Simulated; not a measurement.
# TaN: B on a N site

Aim: put B on a N site into a supercell of TaN (P6_3/mmc host), relax it, and see where its spin, its levels and any extra charge sit.

Method: DFT PBE, scalar-relativistic, plane waves, PAW.

## Step 1: The system as given

It takes space group P6_3/mmc (No. 194, hexagonal). The conventional cell has a = 3.048 Å, b = 3.048 Å, c = 4.918 Å, α = 90.00°, β = 90.00°, γ = 120.00°. Ta (site symmetry -3m) has 6 N at 2.15 Å and 2 Ta at 2.46 Å in its first shell of neighbours. N (site symmetry -6m2) has 6 Ta at 2.15 Å in its first shell of neighbours.

Coordinates:

```cif
data_structure
_symmetry_space_group_name_H-M 'P 1'
_symmetry_Int_Tables_number 1
_cell_length_a 7.2151
_cell_length_b 7.2151
_cell_length_c 10.3827
_cell_angle_alpha 108.837
_cell_angle_beta 108.837
_cell_angle_gamma 94.058
_cell_volume 474.82
loop_
_atom_site_label
_atom_site_type_symbol
_atom_site_fract_x
_atom_site_fract_y
_atom_site_fract_z
_atom_site_occupancy
Ta1 Ta 0.00000 0.00000 0.00000 1
Ta2 Ta 0.50000 0.50000 0.00000 1
Ta3 Ta 0.33333 0.83333 0.16667 1
Ta4 Ta 0.83333 0.33333 0.16667 1
Ta5 Ta 0.66667 0.66667 0.33333 1
Ta6 Ta 0.16667 0.16667 0.33333 1
Ta7 Ta 0.00000 0.50000 0.50000 1
Ta8 Ta 0.50000 0.00000 0.50000 1
Ta9 Ta 0.33333 0.33333 0.66667 1
Ta10 Ta 0.83333 0.83333 0.66667 1
Ta11 Ta 0.66667 0.16667 0.83333 1
Ta12 Ta 0.16667 0.66667 0.83333 1
Ta13 Ta 0.25000 0.25000 0.00000 1
Ta14 Ta 0.75000 0.75000 0.00000 1
Ta15 Ta 0.58333 0.08333 0.16667 1
Ta16 Ta 0.08333 0.58333 0.16667 1
Ta17 Ta 0.91667 0.91667 0.33333 1
Ta18 Ta 0.41667 0.41667 0.33333 1
Ta19 Ta 0.25000 0.75000 0.50000 1
Ta20 Ta 0.75000 0.25000 0.50000 1
Ta21 Ta 0.58333 0.58333 0.66667 1
Ta22 Ta 0.08333 0.08333 0.66667 1
Ta23 Ta 0.91667 0.41667 0.83333 1
Ta24 Ta 0.41667 0.91667 0.83333 1
N1 N 0.29167 0.12500 0.16667 1
N2 N 0.79167 0.62500 0.16667 1
N3 N 0.62500 0.95833 0.33333 1
N4 N 0.12500 0.45833 0.33333 1
N5 N 0.95833 0.79167 0.50000 1
N6 N 0.45833 0.29167 0.50000 1
N7 N 0.29167 0.62500 0.66667 1
N8 N 0.79167 0.12500 0.66667 1
N9 N 0.62500 0.45833 0.83333 1
N10 N 0.12500 0.95833 0.83333 1
N11 N 0.95833 0.29167 0.00000 1
N12 N 0.45833 0.79167 0.00000 1
N13 N 0.37500 0.54167 0.16667 1
N14 N 0.87500 0.04167 0.16667 1
N15 N 0.70833 0.37500 0.33333 1
N16 N 0.20833 0.87500 0.33333 1
N17 N 0.04167 0.20833 0.50000 1
N18 N 0.54167 0.70833 0.50000 1
N19 N 0.37500 0.04167 0.66667 1
N20 N 0.87500 0.54167 0.66667 1
N21 N 0.70833 0.87500 0.83333 1
N22 N 0.20833 0.37500 0.83333 1
N23 N 0.04167 0.70833 0.00000 1
N24 N 0.54167 0.20833 0.00000 1
```

The runs take a perfect supercell of 48 atoms; the defect goes to fractional position (0.292, 0.125, 0.167).

## Step 2: The perfect supercell

File input.yaml:

```yaml
crystal:
  lattice:
    - [-4.572, 2.639645, 4.918]
    - [4.572, -2.639645, 4.918]
    - [4.572, 7.918936, -4.918]
  atoms:
    - { symbol: Ta, position: [0.0, 0.0, 0.0] }
    - { symbol: Ta, position: [0.5, 0.5, 0.0] }
    - { symbol: Ta, position: [0.333333, 0.833333, 0.166667] }
    - { symbol: Ta, position: [0.833333, 0.333333, 0.166667] }
    - { symbol: Ta, position: [0.666667, 0.666667, 0.333333] }
    - { symbol: Ta, position: [0.166667, 0.166667, 0.333333] }
    - { symbol: Ta, position: [0.0, 0.5, 0.5] }
    - { symbol: Ta, position: [0.5, 0.0, 0.5] }
    - { symbol: Ta, position: [0.333333, 0.333333, 0.666667] }
    - { symbol: Ta, position: [0.833333, 0.833333, 0.666667] }
    - { symbol: Ta, position: [0.666667, 0.166667, 0.833333] }
    - { symbol: Ta, position: [0.166667, 0.666667, 0.833333] }
    - { symbol: Ta, position: [0.25, 0.25, 0.0] }
    - { symbol: Ta, position: [0.75, 0.75, 0.0] }
    - { symbol: Ta, position: [0.583333, 0.083333, 0.166667] }
    - { symbol: Ta, position: [0.083333, 0.583333, 0.166667] }
    - { symbol: Ta, position: [0.916667, 0.916667, 0.333333] }
    - { symbol: Ta, position: [0.416667, 0.416667, 0.333333] }
    - { symbol: Ta, position: [0.25, 0.75, 0.5] }
    - { symbol: Ta, position: [0.75, 0.25, 0.5] }
    - { symbol: Ta, position: [0.583333, 0.583333, 0.666667] }
    - { symbol: Ta, position: [0.083333, 0.083333, 0.666667] }
    - { symbol: Ta, position: [0.916667, 0.416667, 0.833333] }
    - { symbol: Ta, position: [0.416667, 0.916667, 0.833333] }
    - { symbol: "N", position: [0.291666, 0.125, 0.166667] }
    - { symbol: "N", position: [0.791666, 0.625, 0.166667] }
    - { symbol: "N", position: [0.625, 0.958334, 0.333333] }
    - { symbol: "N", position: [0.125, 0.458334, 0.333333] }
    - { symbol: "N", position: [0.958333, 0.791667, 0.5] }
    - { symbol: "N", position: [0.458333, 0.291667, 0.5] }
    - { symbol: "N", position: [0.291666, 0.625, 0.666667] }
    - { symbol: "N", position: [0.791666, 0.125, 0.666667] }
    - { symbol: "N", position: [0.625, 0.458334, 0.833333] }
    - { symbol: "N", position: [0.125, 0.958334, 0.833333] }
    - { symbol: "N", position: [0.958333, 0.291667, 0.0] }
    - { symbol: "N", position: [0.458333, 0.791667, 0.0] }
    - { symbol: "N", position: [0.375, 0.541666, 0.166667] }
    - { symbol: "N", position: [0.875, 0.041666, 0.166667] }
    - { symbol: "N", position: [0.708334, 0.375, 0.333333] }
    - { symbol: "N", position: [0.208334, 0.875, 0.333333] }
    - { symbol: "N", position: [0.041667, 0.208333, 0.5] }
    - { symbol: "N", position: [0.541667, 0.708333, 0.5] }
    - { symbol: "N", position: [0.375, 0.041666, 0.666667] }
    - { symbol: "N", position: [0.875, 0.541666, 0.666667] }
    - { symbol: "N", position: [0.708334, 0.875, 0.833333] }
    - { symbol: "N", position: [0.208334, 0.375, 0.833333] }
    - { symbol: "N", position: [0.041667, 0.708333, 0.0] }
    - { symbol: "N", position: [0.541667, 0.208333, 0.0] }
basis:
  ecutwfc: 420
  fft_grid_basis: typed
kpoints:
  mp_grid: { grid: [2, 2, 2] }
hamiltonian:
  xc: pbe
  pseudopotentials: { kind: paw }
scf:
  occupations: { method: gaussian, width: 0.05 }
output:
  forces: true
  stress: false
  eigenvalues: true
  bader: false
  write_density: true
  volumetric_format: npy
```

Run with:

```bash
dft run input.yaml --threads 8 --pin off --max-ram 16384MiB --backend cpu --events-out ev --progress --plain --runs-dir out
```

Log (excerpt; [...] marks lines left out):

```text
Warning: the atoms were moved onto the symmetric positions of the space group found under crystal.symmetry.tolerance 1.0e-5 (fractional; no operation is sought that the atoms, as they stand in a round, miss by more than twice it, and no atom is moved by as much as it), and the run uses [...]
Warning: RAYON_NUM_THREADS=8 ignored (pool sized by the plan → 8); use --threads N
[...]
Pseudopotentials: kind: paw
Pseudopotential: Ta, paw, valence charge 13, recommended cutoff 420 eV (normal), Ta.paw
Pseudopotential: N, paw, valence charge 5, recommended cutoff 420 eV (normal), N.paw
Functional definition: PBE
[...]
Crystal: 48 atoms, lattice volume = 474.821 Å³
Basis set: ecut = 420 eV, 9315 PW (Γ), exchange–correlation on 100×100×144 points (8 copies of the dense FFT grid, shifted against one another)
[...]
SCF iter   7: F=-247601.052308 eV  HF=-247601.052308 eV  |F-HF|=6.40e-10  |Δ(HF+E_count)|=   4.40e-8  Δρ=1.73e-6  dr2=9.08e-9  ethr=2.31e-11  ⟨swp⟩=33.6  Hψ=5984  notcnv=0
[...]
SCF converged after 7 iterations
Free energy (F): -247601.052308 eV
[...]
E sigma→0 (E₀):  -247601.017772 eV
Entropy (-TS):   -0.069073 eV (-1.439 meV/atom)
Fermi energy:    22.930701 eV
[...]
--- Forces (eV/Å), atoms counted from 1 ---
  atom   1  Ta    -0.00000000    -0.00000000     0.00000000
  atom   2  Ta    -0.00000000    -0.00000000     0.00000000
  atom   3  Ta     0.00000000     0.00000000    -0.00000000
  atom   4  Ta     0.00000000    -0.00000000     0.00000000
  atom   5  Ta    -0.00000000    -0.00000000     0.00000000
  atom   6  Ta     0.00000000     0.00000000    -0.00000000
  atom   7  Ta     0.00000000     0.00000000     0.00000000
  atom   8  Ta    -0.00000000    -0.00000000     0.00000000
[...]
--- Band table (eV; the first three rows and the last of 5) ---
[...]
```

Wall time 6 s (8 threads of Arm Neoverse V2, shared host); peak memory 2.9 GiB.

## Step 3: Relaxing the defect cell


File input.yaml:

```yaml
crystal:
  lattice:
    - [-4.572, 2.639645, 4.918]
    - [4.572, -2.639645, 4.918]
    - [4.572, 7.918936, -4.918]
  atoms:
    - { symbol: Ta, position: [0.0008328981, 0.0057172248, -0.0046271371], spin: 0.5 }
    - { symbol: Ta, position: [0.5, 0.5, 0.0] }
    - { symbol: Ta, position: [0.3225937976, 0.8302057321, 0.1654269205], spin: 0.5 }
    - { symbol: Ta, position: [0.833333, 0.333333, 0.166667] }
    - { symbol: Ta, position: [0.666667, 0.666667, 0.333333] }
    - { symbol: Ta, position: [0.1689580111, 0.1684984475, 0.3373986517], spin: 0.5 }
    - { symbol: Ta, position: [0.0, 0.5, 0.5] }
    - { symbol: Ta, position: [0.5, 0.0, 0.5] }
    - { symbol: Ta, position: [0.333333, 0.333333, 0.666667] }
    - { symbol: Ta, position: [0.833333, 0.833333, 0.666667] }
    - { symbol: Ta, position: [0.666667, 0.166667, 0.833333] }
    - { symbol: Ta, position: [0.166667, 0.666667, 0.833333] }
    - { symbol: Ta, position: [0.2532850885, 0.2519633575, -0.0040176667], spin: 0.5 }
    - { symbol: Ta, position: [0.75, 0.75, 0.0] }
    - { symbol: Ta, position: [0.5954818853, 0.0757701234, 0.1699158381], spin: 0.5 }
    - { symbol: Ta, position: [0.083333, 0.583333, 0.166667] }
    - { symbol: Ta, position: [0.916667, 0.916667, 0.333333] }
    - { symbol: Ta, position: [0.4149315734, 0.4208366329, 0.3363819415], spin: 0.5 }
    - { symbol: Ta, position: [0.25, 0.75, 0.5] }
    - { symbol: Ta, position: [0.75, 0.25, 0.5] }
    - { symbol: Ta, position: [0.583333, 0.583333, 0.666667] }
    - { symbol: Ta, position: [0.083333, 0.083333, 0.666667] }
    - { symbol: Ta, position: [0.916667, 0.416667, 0.833333] }
    - { symbol: Ta, position: [0.416667, 0.916667, 0.833333] }
    - { symbol: B, position: [0.2813660021, 0.1237620953, 0.1609685347], spin: 0.5 }
    - { symbol: "N", position: [0.791666, 0.625, 0.166667] }
    - { symbol: "N", position: [0.6167105704, 0.9665049224, 0.3337317182] }
    - { symbol: "N", position: [0.1323111434, 0.4581997172, 0.3394387442] }
    - { symbol: "N", position: [0.958333, 0.791667, 0.5] }
    - { symbol: "N", position: [0.4590350134, 0.290288902, 0.497984088] }
    - { symbol: "N", position: [0.291666, 0.625, 0.666667] }
    - { symbol: "N", position: [0.791666, 0.125, 0.666667] }
    - { symbol: "N", position: [0.625, 0.458334, 0.833333] }
    - { symbol: "N", position: [0.113006032, 0.9618697241, 0.8313486935] }
    - { symbol: "N", position: [0.9513931403, 0.286220529, -0.0021563825] }
    - { symbol: "N", position: [0.459917443, 0.7824094853, -0.0030868447] }
    - { symbol: "N", position: [0.3773608584, 0.5471305118, 0.1647923454] }
    - { symbol: "N", position: [0.8717516114, 0.0381755834, 0.1602573527] }
    - { symbol: "N", position: [0.7063581973, 0.3792886054, 0.3348032695] }
    - { symbol: "N", position: [0.2018761106, 0.8686158908, 0.3296550416] }
    - { symbol: "N", position: [0.041667, 0.208333, 0.5] }
    - { symbol: "N", position: [0.541667, 0.708333, 0.5] }
    - { symbol: "N", position: [0.375, 0.041666, 0.666667] }
    - { symbol: "N", position: [0.875, 0.541666, 0.666667] }
    - { symbol: "N", position: [0.708334, 0.875, 0.833333] }
    - { symbol: "N", position: [0.208334, 0.375, 0.833333] }
    - { symbol: "N", position: [0.0394794861, 0.7092363517, -0.0047140087] }
    - { symbol: "N", position: [0.5429848033, 0.2094848709, 0.0011547817] }
magnetization:
  spin_polarized: true
basis:
  ecutwfc: 420
  fft_grid_basis: typed
kpoints:
  mp_grid: { grid: [2, 2, 2] }
hamiltonian:
  xc: pbe
  pseudopotentials: { kind: paw }
scf:
  occupations: { method: gaussian, width: 0.05 }
output:
  forces: true
  stress: false
  eigenvalues: false
  bader: false
  write_density: false
  volumetric_format: npy
  populations: true
relax:
  adjacent_minimum: "off"
  max_steps: 30
  f_tol: 0.05
```

Run with:

```bash
dft run input.yaml --threads 8 --pin off --max-ram 16384MiB --backend cpu --events-out ev --progress --plain --runs-dir out
```

Log:

```text
settings of this run that can trade accuracy for cost: output.eigenvalues: false. Do not mix this run's numbers with those of runs without the same settings; the input reference describes each key
Warning: RAYON_NUM_THREADS=8 ignored (pool sized by the plan → 8); use --threads N
Engine: dft, aarch64-unknown-linux-gnu
[... 2 set-up lines as earlier in the session ...]
Pseudopotential: B, paw, valence charge 3, recommended cutoff 420 eV (normal), B.paw
[... 2 set-up lines as earlier in the session ...]
  parameter kappa = 0.804
  parameter beta = 0.06672455060314922
  exchange = pbe_x(kappa = kappa, mu = beta*pi^2/3)
  correlation = pbe_c(beta = beta)
Crystal: 48 atoms, lattice volume = 474.821 Å³
Basis set: ecut = 420 eV, 9315 PW (Γ), exchange–correlation on 100×100×144 points (8 copies of the dense FFT grid, shifted against one another)
Bands: 265, of which v1, the nominal top of the filled ones, is band 215 counted from 1 (214 counted from 0)
Symmetry: 1 space group operations
Space group: P1 (ITA 1), of the structure as read, at distance tolerance 7.8e-5 Å
Magnetic group: BNS 1.1 (UNI 1), of the structure as read, at distance tolerance 7.8e-5 Å
k-points: 8
Non-local potential: Ta, projectors of the file, l = 0: 3, l = 1: 2, l = 2: 2, l = 3: 1
Non-local potential: B, projectors of the file, l = 0: 2, l = 1: 2, l = 2: 1
Non-local potential: N, projectors of the file, l = 0: 2, l = 1: 2, l = 2: 1
PAW form: soft (Blöchl's): semilocal exchange-correlation on the pseudo side does not see the compensation charge
PAW one-centre angular grid: Ta, 590 points (default); XC on 64 Gauss nodes
PAW one-centre angular grid: B, 110 points (default); XC on 64 Gauss nodes
PAW one-centre angular grid: N, 110 points (default); XC on 64 Gauss nodes
Initial density: superposition of atomic densities (chi_scale 0.1, normalization cell, long waves kept (reshape's long-wave potential 0.22 eV rms))
Starting moments: Σ|m| = 3.5 μB on 7 of 48 sites
Initial wavefunctions: pseudopotential atomic-orbital guess
Functional: x = pbe(κ = 0.804, μ = 0.2195149727645171), c = pbe(β = 0.06672455060314922)
SCF iter   1: F=—  HF=-247363.579941 eV  |F-HF|=—  |Δ(HF+E_count)|=         —  Δρ=3.73e-2 (↑3.51e-2 ↓3.73e-2)  dr2=4.15e1  dr2_m=1.10e-1  M=2.044 μB ∫|m|=2.105 μB  β_m=0.30  ethr=3.10e-3  ⟨swp⟩=6.0  Hψ=15750  notcnv=0  defer=223
Mixer restart at iter 1: flushing history
preconditioner: auto → Kerker (q_TF=auto, 2.684 Å⁻¹)  [metal: Δε(μ)=0.006 eV  Ē_g=10.354 eV  σ=0.050 eV  W_gap=0.06  n_scr=154 (ndim 8)  ℏωp=26.3 eV  f_vac=0.000  D(μ)=31.32/eV (n_scr^D=318)]
spin=Collinear: Kerker preconditioning applied to the charge; magnetization (m = ρ↑ − ρ↓) channel mixes plain (no charge-response kernel on spin).
SCF iter   2: F=—  HF=-247367.502783 eV  |F-HF|=—  |Δ(HF+E_count)|=    3.92e0  Δρ=2.71e-2 (↑2.48e-2 ↓2.71e-2)  dr2=2.61e1  dr2_m=6.57e-2  M=1.866 μB ∫|m|=1.925 μB  β_m=0.62  ethr=3.10e-3  ⟨swp⟩=2.0  Hψ=6559  notcnv=0  defer=614
SCF iter   3: F=—  HF=-247371.812945 eV  |F-HF|=—  |Δ(HF+E_count)|=    4.31e0  Δρ=8.81e-3 (↑7.32e-3 ↓8.81e-3)  dr2=6.65e0  dr2_m=1.11e-2  M=1.032 μB ∫|m|=1.102 μB  β_m=0.75  ethr=3.10e-3  ⟨swp⟩=2.9  Hψ=5988  notcnv=0  defer=657
SCF iter   4: F=—  HF=-247370.246631 eV  |F-HF|=—  |Δ(HF+E_count)|=    1.57e0  Δρ=3.68e-3 (↑3.68e-3 ↓3.39e-3)  dr2=2.60e-1  dr2_m=2.44e-3  M=0.391 μB ∫|m|=0.457 μB  β_m=0.81  ethr=1.55e-3  ⟨swp⟩=2.9  Hψ=6573  notcnv=0  defer=617
SCF iter   5: F=—  HF=-247371.047536 eV  |F-HF|=—  |Δ(HF+E_count)|=         —  Δρ=2.14e-3 (↑2.14e-3 ↓1.56e-3)  dr2=1.51e-1  dr2_m=2.20e-3  M=0.204 μB ∫|m|=0.243 μB  β_m=0.81  ethr=6.04e-5  ⟨swp⟩=2.1  Hψ=6223  notcnv=0  defer=619
SCF iter   6: F=—  HF=-247371.076819 eV  |F-HF|=—  |Δ(HF+E_count)|=   2.93e-2  Δρ=9.74e-4 (↑9.74e-4 ↓7.46e-4)  dr2=2.57e-2  dr2_m=6.41e-4  M=0.130 μB ∫|m|=0.154 μB  β_m=0.91  ethr=3.51e-5  ⟨swp⟩=2.0  Hψ=4855  notcnv=0  defer=620
[... 111 lines left out ...]
    - { symbol: Ta, position: [0.2638626652557148, 0.7289748398930636, 0.499500571927065] }
    - { symbol: Ta, position: [0.7621887337370797, 0.22831311814606586, 0.4984862105158873] }
    - { symbol: Ta, position: [0.568521712640033, 0.6050620541641805, 0.6656950402204072] }
    - { symbol: Ta, position: [0.06894608769957089, 0.10544745578619447, 0.6664958730883048] }
    - { symbol: Ta, position: [0.9306664427030417, 0.3957418497438785, 0.833072847531208] }
    - { symbol: Ta, position: [0.4300191076448454, 0.8961008084880835, 0.8340961893161305] }
    - { symbol: B, position: [0.301891326131396, 0.1343617021561344, 0.16617429796911323] }
    - { symbol: N, position: [0.8070614809588293, 0.6423208310508447, 0.16618574462628227] }
    - { symbol: N, position: [0.607499141950328, 0.9414622762722599, 0.33460518970183767] }
    - { symbol: N, position: [0.10582129559643326, 0.4446467290471843, 0.33416668661771043] }
    - { symbol: N, position: [0.9747834317028508, 0.8112306169448911, 0.49904393632520133] }
    - { symbol: N, position: [0.47402059854164247, 0.31040479354245104, 0.5002764180893258] }
    - { symbol: N, position: [0.27433641011948956, 0.6097604843664759, 0.6663451251549125] }
    - { symbol: N, position: [0.7742071358347221, 0.10965741564012874, 0.6661547114501349] }
    - { symbol: N, position: [0.6420296152387479, 0.4783859020242521, 0.8333250492953157] }
    - { symbol: N, position: [0.1400654218021551, 0.9763498918860158, 0.8321301631245668] }
    - { symbol: N, position: [0.9379034470006106, 0.2766749427703247, -0.001716437995234521] }
    - { symbol: N, position: [0.4391742019742531, 0.7730434694569324, -0.002141242752843636] }
    - { symbol: N, position: [0.3965227657232191, 0.5509842174398277, 0.1661678109707787] }
    - { symbol: N, position: [0.8955077749972173, 0.060076236681009865, 0.16617226138202107] }
    - { symbol: N, position: [0.6923918396036008, 0.3574405976288656, 0.3328727339298552] }
    - { symbol: N, position: [0.19160594722734484, 0.8580165577301899, 0.33191512852574867] }
    - { symbol: N, position: [0.05648346995282259, 0.22743784818991775, 0.5032055886052937] }
    - { symbol: N, position: [0.5598677400865012, 0.726638149028088, 0.5010922912464157] }
    - { symbol: N, position: [0.35787264398389507, 0.02253575264929325, 0.666299926753833] }
    - { symbol: N, position: [0.8577542464255996, 0.5224644450447408, 0.6661154936755007] }
    - { symbol: N, position: [0.7194248296559502, 0.8903583649921472, 0.8291524062620896] }
    - { symbol: N, position: [0.22488995476695883, 0.3917004481494709, 0.831266447274169] }
    - { symbol: N, position: [0.025901625449690047, 0.692297125195299, 0.000490464388099604] }
    - { symbol: N, position: [0.5257759671114425, 0.19080295817319862, -0.0003903835296046182] }
--- Löwdin populations: 48 sites ---
  site symbol       q [e]    m [muB]
     0     Ta     12.2321    -0.0000
     1     Ta     12.2531    -0.0000
     2     Ta     12.2109    -0.0000
     3     Ta     12.2356    -0.0000
     4     Ta     12.2526    -0.0000
     5     Ta     12.2318    -0.0000
     6     Ta     12.2653    -0.0000
     7     Ta     12.2613     0.0000
     8     Ta     12.2757     0.0000
     9     Ta     12.2757     0.0000
    10     Ta     12.2655    -0.0000
    11     Ta     12.2617     0.0000
    12     Ta     12.2834    -0.0000
    13     Ta     12.2612     0.0000
    14     Ta     12.2780     0.0000
    15     Ta     12.2627    -0.0000
    16     Ta     12.2616    -0.0000
    17     Ta     12.2836     0.0000
    18     Ta     12.2434     0.0000
    19     Ta     12.2308    -0.0000
    20     Ta     12.2425    -0.0000
    21     Ta     12.2425    -0.0000
    22     Ta     12.2432     0.0000
    23     Ta     12.2306     0.0000
    24      B      3.8662     0.0000
    25      N      5.6638    -0.0000
    26      N      5.6726    -0.0000
    27      N      5.6715    -0.0000
    28      N      5.6712    -0.0000
    29      N      5.6726     0.0000
    30      N      5.6706    -0.0000
    31      N      5.6707    -0.0000
    32      N      5.6712    -0.0000
    33      N      5.6727    -0.0000
    34      N      5.6713     0.0000
    35      N      5.6727    -0.0000
    36      N      5.6701     0.0000
    37      N      5.6721     0.0000
    38      N      5.6607     0.0000
    39      N      5.6803     0.0000
    40      N      5.6714     0.0000
    41      N      5.6724    -0.0000
    42      N      5.6733    -0.0000
    43      N      5.6733    -0.0000
    44      N      5.6712    -0.0000
    45      N      5.6721    -0.0000
    46      N      5.6802     0.0000
    47      N      5.6606     0.0000
  spilling = 0.003745 (of n_electrons = 430.000000)
settings of this run that can trade accuracy for cost: output.eigenvalues: false. Do not mix this run's numbers with those of runs without the same settings; the input reference describes each key
```

Run time: 4.3 min. Hardware: 8 threads of Arm Neoverse V2, shared host; peak memory 4.9 GiB.

| step | energy from step 1 (eV) | largest force component (eV/Å) |
| --- | --- | --- |
| 1 | 0.000 | 2.341 |
| 2 | -0.756 | 0.694 |
| 3 | -2.232 | 1.349 |
| 4 | -4.583 | 1.803 |
| 5 | -2.610 | 2.908 |
| 6 | -5.373 | 0.625 |
| 7 | -5.467 | 0.148 |
| 8 | -5.474 | 0.083 |
| 9 | -5.475 | 0.013 |

(Part 1 of 3 ends here.)
